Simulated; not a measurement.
**Molecular dynamics of CaZnSiH₂O₅**

input.yaml

```yaml
accuracy: low
crystal:
  lattice:
    - [2.634637, -8.211365, 0.0]
    - [2.634637, 8.211365, 0.0]
    - [-1.282368, 0.0, 5.434194]
  atoms:
    - { symbol: Ca, position: [0.076487, 0.220054, 0.855581] }
    - { symbol: Ca, position: [0.220054, 0.076487, 0.355581] }
    - { symbol: Zn, position: [0.742181, 0.241489, 0.496836] }
    - { symbol: Zn, position: [0.241489, 0.742181, 0.996836] }
    - { symbol: Si, position: [0.621171, 0.345575, 0.976602] }
    - { symbol: Si, position: [0.345575, 0.621171, 0.476602] }
    - { symbol: H, position: [0.927709, 0.76195, 0.773178] }
    - { symbol: H, position: [0.76195, 0.927709, 0.273178] }
    - { symbol: H, position: [0.687784, 0.663882, 0.598552] }
    - { symbol: H, position: [0.663882, 0.687784, 0.098552] }
    - { symbol: O, position: [0.896117, 0.813173, 0.639424] }
    - { symbol: O, position: [0.813173, 0.896117, 0.139424] }
    - { symbol: O, position: [0.668283, 0.954897, 0.543133] }
    - { symbol: O, position: [0.954897, 0.668283, 0.043133] }
    - { symbol: O, position: [0.563742, 0.150511, 0.148625] }
    - { symbol: O, position: [0.150511, 0.563742, 0.648625] }
    - { symbol: O, position: [0.524818, 0.207502, 0.678034] }
    - { symbol: O, position: [0.207502, 0.524818, 0.178034] }
    - { symbol: O, position: [0.348533, 0.438942, 0.550036] }
    - { symbol: O, position: [0.438942, 0.348533, 0.050036] }
basis:
  ecutwfc: 420.0
kpoints:
  mp_grid: { grid: [2, 2, 2] }
hamiltonian:
  xc: pbesol
scf:
  occupations: { method: fermi_dirac, width: 0.05 }
  lower_state_search: "off"
md:
  timestep: 0.5
  n_steps: 360
  ensemble: nvt_langevin
  temperature: 700.0
  initial_velocities: maxwell_boltzmann
  seed: 107268
  friction: 0.01
```

Command:

```bash
$ dft run input.yaml --threads 1 --pin off --max-ram 3072MiB --backend cpu --events-out ev --progress --plain --runs-dir out
```

It starts from an unrelaxed structure (largest force component 0.80 eV/Å).

Output, in part (step lines):

```
md step     0: t =     0.00 fs  T =   665.0 K  F+E_penalty+E_count = -17080.48587009 eV  E_kin = 1.719158 eV  (10 SCF iters)
md step     1: t =     0.50 fs  T =   679.5 K  F+E_penalty+E_count = -17080.49664958 eV  E_kin = 1.756602 eV  (8 SCF iters)
md step     2: t =     1.00 fs  T =   663.1 K  F+E_penalty+E_count = -17080.47190483 eV  E_kin = 1.714315 eV  (8 SCF iters)
md step     3: t =     1.50 fs  T =   631.8 K  F+E_penalty+E_count = -17080.41782909 eV  E_kin = 1.633315 eV  (8 SCF iters)
md step     4: t =     2.00 fs  T =   612.5 K  F+E_penalty+E_count = -17080.34973999 eV  E_kin = 1.583455 eV  (8 SCF iters)
md step     5: t =     2.50 fs  T =   627.5 K  F+E_penalty+E_count = -17080.28175638 eV  E_kin = 1.622288 eV  (6 SCF iters)
md step     6: t =     3.00 fs  T =   622.4 K  F+E_penalty+E_count = -17080.22235517 eV  E_kin = 1.608950 eV  (6 SCF iters)
md step     7: t =     3.50 fs  T =   605.0 K  F+E_penalty+E_count = -17080.17509726 eV  E_kin = 1.564058 eV  (6 SCF iters)
[... lines left out ...]
md step   359: t =   179.50 fs  T =   631.7 K  F+E_penalty+E_count = -17078.97802681 eV  E_kin = 1.633062 eV  (6 SCF iters)
md step   360: t =   180.00 fs  T =   627.6 K  F+E_penalty+E_count = -17078.99060417 eV  E_kin = 1.622358 eV  (8 SCF iters)
```

The steps, from the saved trajectory:

```
time (fs)  T (K)  potential energy less start (eV)
      0.0    665                             0.000
      6.0    496                             0.627
     12.0    382                             0.934
     18.0    507                             0.691
     24.0    446                             0.635
     30.0    351                             0.936
     36.0    329                             1.008
     42.0    335                             1.021
     48.0    378                             1.131
     54.0    421                             1.233
     60.0    422                             1.363
     66.0    517                             1.214
     72.0    609                             0.990
     78.0    552                             1.102
     84.0    513                             1.190
     90.0    585                             1.066
     96.0    664                             1.163
    102.0    609                             1.215
    108.0    668                             1.092
    114.0    569                             1.261
    120.0    580                             1.366
    126.0    602                             1.368
    132.0    624                             1.303
    138.0    672                             1.234
    144.0    722                             1.338
    150.0    632                             1.334
    156.0    665                             1.304
    162.0    702                             1.384
    168.0    555                             1.748
    174.0    605                             1.648
    180.0    628                             1.495
```

All steps were run. A run of 0.18 ps of so small a system gives no equilibrium averages. Limits of this set-up: coarse k mesh, low accuracy level.

Mean squared displacements from the first frame to the last, about the centre of mass: Ca 0.04 Å², Zn 0.02 Å², Si 0.02 Å², H 0.06 Å², O 0.05 Å².

Last frame:

```xyz
20
Lattice="2.6346 -8.2114 0.0000 2.6346 8.2114 0.0000 -1.2824 0.0000 5.4342" Properties=species:S:1:pos:R:3
Ca -0.266 0.668 4.808
Ca 0.413 -1.407 2.169
Zn 1.946 -4.382 2.929
Zn 1.218 3.675 5.696
Si 1.312 -2.502 5.383
Si 1.828 2.035 2.685
H 3.324 -1.687 4.187
H 3.902 0.903 1.503
H 2.764 -0.441 3.393
H 3.357 -0.215 0.390
O 3.567 -1.022 3.472
O 4.289 0.252 0.796
O 3.365 2.312 3.232
O 4.100 -2.657 0.507
O 1.701 -3.405 1.076
O 0.885 3.060 3.611
O 1.066 -2.882 3.786
O 1.782 2.178 1.036
O 1.308 0.497 3.007
O 2.207 -0.855 0.212
```

Run time: 12 min on 1 thread of AMD EPYC 9R45 96-Core Processor (Zen 5) (shared host), peak memory 0.74 GiB.
